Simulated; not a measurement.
# AlAg: guest atoms put in, part 2 of 3

The task, for AlAg: relax the crystal and test it as a host for H.

DFT PBE, scalar-relativistic, plane waves, PAW.

### Step 6. Rough relaxation on the coarse mesh

input.yaml reads:

```yaml
crystal:
  lattice:
    - [1.4852819568, 0.8575279376, 8.9322034495]
    - [-1.4852819568, 0.8575279376, 8.9322034495]
    - [0.0, -1.7150558752, 8.9322034495]
  atoms:
    - { symbol: Al, position: [0.3743508045, 0.3743508045, 0.3743508045] }
    - { symbol: Al, position: [0.6256491955, 0.6256491955, 0.6256491955] }
    - { symbol: Ag, position: [0.8782041385, 0.8782041385, 0.8782041385] }
    - { symbol: Ag, position: [0.1217958615, 0.1217958615, 0.1217958615] }
    - { symbol: H, position: [0.0, 0.0, 0.0] }
basis:
  ecutwfc: 420
kpoints:
  mp_grid: { grid: [6, 6, 6] }
hamiltonian:
  xc: pbe
scf:
  occupations: { method: gaussian, width: 0.1 }
output:
  forces: true
  stress: true
  eigenvalues: true
relax:
  adjacent_minimum: "off"
  f_tol: 0.0325
  max_steps: 70
  cell: { stress_tol: 0.24 }
```

Launch:

```sh
> dft run input.yaml --threads 2 --pin off --max-ram 5120MiB --backend cpu --events-out ev --progress --plain --runs-dir out
```

The program printed, shortened:

```text
Warning: RAYON_NUM_THREADS=2 ignored (pool sized by the plan → 2); use --threads N
[...]
Pseudopotentials: kind: paw
Pseudopotential: Al, paw, valence charge 3, recommended cutoff 420 eV (normal), Al.paw
Pseudopotential: Ag, paw, valence charge 19, recommended cutoff 420 eV (normal), Ag.paw
Pseudopotential: H, paw, valence charge 1, recommended cutoff 420 eV (normal), H.paw
Functional definition: PBE
[...]
Crystal: 5 atoms, lattice volume = 68.260 Å³
[...]
relax step   4: F+E_penalty+E_count = -16271.05891914 eV  Δ(F+E_penalty+E_count) = +1.099e-2 eV  max|allowed force component| = 2.114e-1 eV/Å  Δτ_max = 0.0570 Å  P = +1.399 GPa  Ω = 70.702 Å³  energy of the carried Pulay correction = -1.335e-3 eV  (7 SCF iters, dr2 threshold 5.00e-7 eV, [...]
SCF iter   2: F=—  HF=-16271.078411 eV  |F-HF|=—  |Δ(HF+E_count)|=   2.47e-2  Δρ=2.20e-3  dr2=5.83e-3  ethr=5.16e-4  ⟨swp⟩=2.0  Hψ=1064  notcnv=0
```

### Step 7. The output, continued: 1 H put on empty site 1 of 1 host cells, relaxed

Output, continued:

```text
preconditioner: auto → Kerker (q_TF=auto, 2.528 Å⁻¹)  [metal: Δε(μ)=0.048 eV  Ē_g=8.479 eV  σ=0.100 eV  W_gap=0.27  n_scr=18 (ndim 8)  ℏωp=23.7 eV  f_vac=0.000  D(μ)=3.18/eV (n_scr^D=30)]
SCF iter   3: F=—  HF=-16271.077292 eV  |F-HF|=—  |Δ(HF+E_count)|=   1.12e-3  Δρ=8.15e-4  dr2=1.05e-3  ethr=1.30e-5  ⟨swp⟩=2.1  Hψ=1493  notcnv=0
SCF iter   4: F=—  HF=-16271.077053 eV  |F-HF|=—  |Δ(HF+E_count)|=   2.39e-4  Δρ=3.41e-4  dr2=2.09e-4  ethr=2.33e-6  ⟨swp⟩=1.8  Hψ=1010  notcnv=0
SCF iter   5: F=—  HF=-16271.077013 eV  |F-HF|=—  |Δ(HF+E_count)|=   4.03e-5  Δρ=8.57e-5  dr2=4.80e-6  ethr=4.65e-7  ⟨swp⟩=2.1  Hψ=1305  notcnv=0
SCF iter   6: F=—  HF=-16271.077038 eV  |F-HF|=—  |Δ(HF+E_count)|=   2.49e-5  Δρ=2.45e-5  dr2=1.52e-6  ethr=1.07e-8  ⟨swp⟩=2.0  Hψ=1291  notcnv=0
SCF iter   7: F=—  HF=-16271.077034 eV  |F-HF|=—  |Δ(HF+E_count)|=   4.07e-6  Δρ=6.11e-6  dr2=3.18e-8  ethr=3.38e-9  ⟨swp⟩=2.4  Hψ=1275  notcnv=0
SCF iter   8: F=—  HF=-16271.077034 eV  |F-HF|=—  |Δ(HF+E_count)|=  2.36e-10  Δρ=2.27e-6  dr2=6.33e-9  ethr=7.07e-11  ⟨swp⟩=1.6  Hψ=1124  notcnv=0
SCF iter   9: F=-16271.077034 eV  HF=-16271.077034 eV  |F-HF|=1.24e-10  |Δ(HF+E_count)|=  7.49e-10  Δρ=3.99e-7  dr2=1.94e-10  ethr=2.56e-12  ⟨swp⟩=4.8  Hψ=3579  notcnv=0
SCF 5 converged in 9 iterations: F = -16271.077034 eV  dr2 = 1.94e-10
relax step   5: F+E_penalty+E_count = -16271.07703382 eV  Δ(F+E_penalty+E_count) = -7.126e-3 eV  max|allowed force component| = 5.183e-2 eV/Å  Δτ_max = 0.0222 Å  P = +0.031 GPa  Ω = 71.132 Å³  energy of the carried Pulay correction = -1.566e-3 eV  (9 SCF iters, accepted)
Crystal: 5 atoms, lattice volume = 71.289 Å³
Basis set: ecut = 420 eV, 1397 PW (Γ), FFT grids on a1−a3, a2−a3, a3, exchange–correlation on 40×40×128 points (8 copies of the dense FFT grid, shifted against one another)
iter 1 solved again at ethr=1.39e-5 eV; its pass at ethr=3.10e-3 eV (dr2=6.27e-3 eV) is discarded
SCF iter   1: F=—  HF=-16271.078317 eV  |F-HF|=—  |Δ(HF+E_count)|=         —  Δρ=9.56e-4  dr2=6.36e-3  ethr=1.39e-5  ⟨swp⟩=2.4  Hψ=4256  notcnv=0
preconditioner: auto → Kerker (q_TF=auto, 2.527 Å⁻¹)  [metal: Δε(μ)=0.121 eV  Ē_g=8.462 eV  σ=0.100 eV  W_gap=0.49  n_scr=18 (ndim 8)  ℏωp=23.7 eV  f_vac=0.000  D(μ)=2.66/eV (n_scr^D=24)]
SCF iter   2: F=—  HF=-16271.077838 eV  |F-HF|=—  |Δ(HF+E_count)|=   4.79e-4  Δρ=5.77e-4  dr2=2.35e-3  ethr=1.39e-5  ⟨swp⟩=1.0  Hψ=896  notcnv=0
SCF iter   3: F=—  HF=-16271.077553 eV  |F-HF|=—  |Δ(HF+E_count)|=   2.84e-4  Δρ=8.25e-5  dr2=1.18e-5  ethr=5.21e-6  ⟨swp⟩=1.5  Hψ=918  notcnv=0
SCF iter   4: F=—  HF=-16271.077571 eV  |F-HF|=—  |Δ(HF+E_count)|=   1.82e-5  Δρ=5.26e-5  dr2=1.82e-6  ethr=2.63e-8  ⟨swp⟩=2.1  Hψ=1314  notcnv=0
SCF iter   5: F=-16271.077571 eV  HF=-16271.077571 eV  |F-HF|=7.02e-8  |Δ(HF+E_count)|=   4.26e-7  Δρ=1.30e-5  dr2=1.67e-7  ethr=3.73e-10  ⟨swp⟩=2.9  Hψ=3599  notcnv=0
SCF 6 converged in 5 iterations: F = -16271.077571 eV  dr2 = 1.67e-7
relax step   6: F+E_penalty+E_count = -16271.07757095 eV  Δ(F+E_penalty+E_count) = -5.371e-4 eV  max|allowed force component| = 1.227e-2 eV/Å  Δτ_max = 0.0094 Å  P = +0.013 GPa  Ω = 71.289 Å³  energy of the carried Pulay correction = -1.649e-3 eV  (5 SCF iters, dr2 threshold 1.68e-7 eV, accepted)
Basis set: ecut = 420 eV, 1397 PW (Γ), FFT grids on a1−a3, a2−a3, a3, exchange–correlation on 48×48×120 points (8 copies of the dense FFT grid, shifted against one another)
[... 1 set-up line as earlier in the session ...]
iter 1 solved again at ethr=1.54e-7 eV; its pass at ethr=3.10e-3 eV (dr2=6.93e-5 eV) is discarded
SCF iter   1: F=—  HF=-16271.079332 eV  |F-HF|=—  |Δ(HF+E_count)|=         —  Δρ=1.99e-4  dr2=3.07e-6  ethr=1.54e-7  ⟨swp⟩=3.0  Hψ=5923  notcnv=0
preconditioner: auto → Kerker (q_TF=auto, 2.527 Å⁻¹)  [metal: Δε(μ)=0.093 eV  Ē_g=8.472 eV  σ=0.100 eV  W_gap=0.44  n_scr=18 (ndim 8)  ℏωp=23.7 eV  f_vac=0.000  D(μ)=2.85/eV (n_scr^D=30)]
SCF iter   2: F=—  HF=-16271.079344 eV  |F-HF|=—  |Δ(HF+E_count)|=   1.17e-5  Δρ=1.01e-4  dr2=6.83e-7  ethr=6.82e-9  ⟨swp⟩=2.5  Hψ=1462  notcnv=0
SCF iter   3: F=—  HF=-16271.079357 eV  |F-HF|=—  |Δ(HF+E_count)|=   1.36e-5  Δρ=1.75e-5  dr2=5.75e-8  ethr=1.52e-9  ⟨swp⟩=2.0  Hψ=1333  notcnv=0
SCF iter   4: F=—  HF=-16271.079358 eV  |F-HF|=—  |Δ(HF+E_count)|=   2.85e-7  Δρ=2.54e-6  dr2=5.16e-9  ethr=1.28e-10  ⟨swp⟩=2.2  Hψ=1423  notcnv=0
SCF iter   5: F=-16271.079358 eV  HF=-16271.079358 eV  |F-HF|=8.00e-11  |Δ(HF+E_count)|=   3.10e-9  Δρ=4.76e-7  dr2=2.34e-10  ethr=2.56e-12  ⟨swp⟩=4.1  Hψ=2962  notcnv=0
SCF 7 converged in 5 iterations: F = -16271.079358 eV  dr2 = 2.34e-10
relax step   7: F+E_penalty+E_count = -16271.07935769 eV  Δ(F+E_penalty+E_count) = -1.787e-3 eV  max|allowed force component| = 1.178e-2 eV/Å  Δτ_max = 0.0000 Å  P = +0.018 GPa  Ω = 71.289 Å³  stress off target by 6.95e-2 GPa  SCF on the basis re-selected at this cell (its energy is not comparable with the rows above)  (5 SCF iters)
basis re-selected at this cell: Δ(F+E_penalty+E_count) = -1.787e-3 eV, ΔP = +0.005 GPa vs the last step (what re-selecting the basis moved, of the pressure what is left beyond the Pulay correction that the steps carried, after the strain that the cell walked since its last selection, with what the two solves' SCF thresholds leave and, on support functions, any second-order correction that the steps lacked; it is no measure of the basis error at this ecutwfc). The dense FFT grid was sized anew with the basis: this SCF ran on 24×24×60 points, the steps before it on 20×20×64, so part of this shift can come from that change (see relax.cell in the input reference). This SCF's stress stands 6.95e-2 GPa from its target on what of the cell is left free (relax.cell.stress_tol is 2.40e-1 GPa) and its largest allowed force component is 1.18e-2 eV/Å (relax.f_tol is 3.25e-2 eV/Å): within both
SCF converged after 5 iterations
Free energy (F): -16271.079358 eV
Harris-Foulkes:  -16271.079358 eV  (|F-HF|=8.00e-11)
Internal energy: -16271.065104 eV  (E = F + TS)
E sigma→0 (E₀):  -16271.072231 eV
Entropy (-TS):   -0.014254 eV (-2.851 meV/atom)
Fermi energy:    12.091812 eV
--- Per-component energies (eV) ---
  E_band       = -628.412373
  E_kinetic    = 1112.957003
  E_local      = -8607.021221  (includes V_loc(G=0)·N_el)
  E_nonlocal   = 180.363093
  E_hartree    = 4026.923100
  E_xc         = -458.588490
  E_vxc        = -539.940012  (∫ρ·V_xc dr)
  E_paw        = -8737.632451  (= ΣΔE_a)
  E_vpaw       = -828.617947  (= ΣTr[D̂ρ^β])
  E_aug_tail   = -0.000448  (compensation charges beyond the density's cutoff)
  E_ewald      = -3788.065691
  E_smearing   = -0.014254  (= −TS)
  E_closure    = -0.000000  (closes the sum)
  Σ components = -16271.079358   (vs F -16271.079358, Δ=0.00e0)
--- Forces (eV/Å), atoms counted from 1 ---
  atom   1  Al     0.00000000    -0.00000000     0.01178163
  atom   2  Al    -0.00000000     0.00000000    -0.01178163
  atom   3  Ag    -0.00000000    -0.00000000     0.00630509
  atom   4  Ag     0.00000000     0.00000000    -0.00630509
  atom   5  H      0.00000000     0.00000000     0.00000000
  max |Σ_I F_I| component: 1.85e-17 eV/Å
--- Stress (GPa, compression-positive) ---
       -0.008260      -0.000000       0.000000
       -0.000000      -0.008260       0.000000
        0.000000       0.000000       0.069516
  P = ⅓ Tr σ = 0.0177 GPa (0.177 kbar)
--- Band table (eV; the first three rows and the last of 32) ---
  k-point 0: bands = ["-80.2226", "-80.2162", "-43.7707", "-43.7096", "-43.6373", "-43.6373", "-43.6257", "-43.6257", "0.5579", "4.5535", "5.1797", "6.1471", "7.0988", "7.1883", "7.1883", "7.2121", "7.2121", "7.8202", "7.8202", "8.1722", "8.1722", "10.0811", "12.9659", "18.3010", "20.5329", "20.5329", "20.6362", "20.6362"]
  k-point 1: bands = ["-80.2211", "-80.2155", "-43.7661", "-43.7130", "-43.6501", "-43.6418", "-43.6398", "-43.6286", "1.1038", "4.9872", "5.8163", "6.3720", "7.0133", "7.1288", "7.2162", "7.3181", "7.4601", "7.4843", "7.8206", "7.9221", "8.1962", "11.1683", "13.4214", "14.6272", "18.0640", "18.2067", "19.1780", "21.1536"]
  k-point 2: bands = ["-80.2180", "-80.2143", "-43.7555", "-43.7231", "-43.6744", "-43.6669", "-43.6506", "-43.6348", "2.6726", "5.8463", "6.2390", "6.3505", "6.6636", "7.2730", "7.3388", "7.3661", "7.9771", "8.2380", "8.3004", "8.3887", "8.6128", "10.2716", "12.7695", "14.6393", "15.2993", "16.5502", "16.6388", "17.3127"]
  k-point 31: bands = ["-80.2226", "-80.2162", "-43.7707", "-43.7096", "-43.6373", "-43.6373", "-43.6257", "-43.6257", "0.5815", "3.9646", "5.8547", "6.6045", "7.1882", "7.1882", "7.2120", "7.2120", "7.4653", "7.8197", "7.8197", "8.1731", "8.1731", "8.2440", "15.4935", "16.8300", "18.8498", "20.5361", "20.5361", "20.5915"]
--- Relaxed structure (6 steps of the walk, 5 accepted, 1 SCFs on fresh bases) ---
  F+E_penalty+E_count = -16271.07935769 eV   max|allowed force component| = 1.178e-2 eV/Å   (the final SCF, on the basis selected at the relaxed cell)
  cell:  # Å, volume = 71.2890 Å³
    - [1.5382589610409034, 0.8881142252403184, 8.697075178786633]
    - [-1.5382589610409034, 0.8881142252403184, 8.697075178786633]
    - [7.516017959729125e-33, -1.7762284504806394, 8.697075178786633]
  atoms:
    - { symbol: Al, position: [0.37365621261124066, 0.37365621261124066, 0.3736562126112407] }
    - { symbol: Al, position: [0.626343787388759, 0.626343787388759, 0.6263437873887591] }
    - { symbol: Ag, position: [0.8782803939797852, 0.8782803939797852, 0.8782803939797854] }
    - { symbol: Ag, position: [0.12171960602021448, 0.12171960602021448, 0.12171960602021448] }
    - { symbol: H, position: [-6.47366757741374e-21, -6.473667577413774e-21, -6.473667577413742e-21] }
```

Run time: 14 s. Hardware: 2 threads of Arm Neoverse V1, shared host; peak memory 0.38 GiB.

Relaxation path:

| step | energy from step 1 (eV/cell) | largest force component (eV/Å) | pressure (GPa) | volume (Å³) |
| --- | --- | --- | --- | --- |
| 1 | 0.0000 | 0.2514 | 3.15 | 68.26 |
| 2 | -0.0409 | 0.1536 | -1.12 | 71.73 |
| 3 | -0.0487 | 0.1523 | -0.30 | 71.14 |
| 4x | -0.0377 | 0.2114 | 1.40 | 70.70 |
| 5 | -0.0559 | 0.0518 | 0.03 | 71.13 |
| 6 | -0.0564 | 0.0123 | 0.01 | 71.29 |
| 7 | -0.0582 | 0.0118 | 0.02 | 71.29 |

Step 1 is the start. Step 7 repeats the geometry before on a plane-wave basis chosen anew for that cell, so the energy can jump there without any move; the table keeps such jumps. 1 step was tried and not accepted (marked x).

| input's cell | before | after | change |
| --- | --- | --- | --- |
| a (Å) | 9.095 | 8.877 | -2.4 % |
| b (Å) | 9.095 | 8.877 | -2.4 % |
| c (Å) | 9.095 | 8.877 | -2.4 % |
| α (°) | 18.80 | 19.96 | +1.16° |
| β (°) | 18.80 | 19.96 | +1.16° |
| γ (°) | 18.80 | 19.96 | +1.16° |
| volume (Å³/atom) | 13.65 | 14.26 | +4.4 % |

The largest move, 0.02 Å, apart from the change of the cell, is shared by several atoms, Al1 among them.

### Step 8. Full relaxation

input.yaml reads:

```yaml
crystal:
  lattice:
    - [1.538258961, 0.8881142252, 8.6970751788]
    - [-1.538258961, 0.8881142252, 8.6970751788]
    - [0.0, -1.7762284505, 8.6970751788]
  atoms:
    - { symbol: Al, position: [0.3736562126, 0.3736562126, 0.3736562126] }
    - { symbol: Al, position: [0.6263437874, 0.6263437874, 0.6263437874] }
    - { symbol: Ag, position: [0.878280394, 0.878280394, 0.878280394] }
    - { symbol: Ag, position: [0.121719606, 0.121719606, 0.121719606] }
    - { symbol: H, position: [0.0, 0.0, 0.0] }
basis:
  ecutwfc: 420
kpoints:
  mp_grid: { grid: [12, 12, 12] }
hamiltonian:
  xc: pbe
scf:
  occupations: { method: gaussian, width: 0.1 }
output:
  forces: true
  stress: true
  eigenvalues: true
relax:
  adjacent_minimum: "off"
  f_tol: 0.025
  max_steps: 70
  cell: { stress_tol: 0.12 }
```

Launch:

```sh
> dft run input.yaml --threads 2 --pin off --max-ram 5120MiB --backend cpu --events-out ev --progress --plain --runs-dir out
```

The program printed, shortened:

```text
Warning: RAYON_NUM_THREADS=2 ignored (pool sized by the plan → 2); use --threads N
[...]
[... 5 set-up lines as earlier in the session ...]
[...]
Crystal: 5 atoms, lattice volume = 71.289 Å³
[...]
relax step   4: F+E_penalty+E_count = -16271.26805327 eV  Δ(F+E_penalty+E_count) = -1.807e-3 eV  max|allowed force component| = 2.342e-2 eV/Å  Δτ_max = 0.0072 Å  P = -0.069 GPa  Ω = 70.777 Å³  energy of the carried Pulay correction = +2.518e-4 eV  (5 SCF iters, dr2 threshold 5.00e-7 eV, accepted)
[...]
SCF iter   6: F=-16271.268487 eV  HF=-16271.268487 eV  |F-HF|=5.31e-8  |Δ(HF+E_count)|=   2.47e-8  Δρ=7.61e-6  dr2=6.24e-8  ethr=2.08e-10  ⟨swp⟩=4.8  Hψ=19787  notcnv=0
```

[end of part 2 of 3]
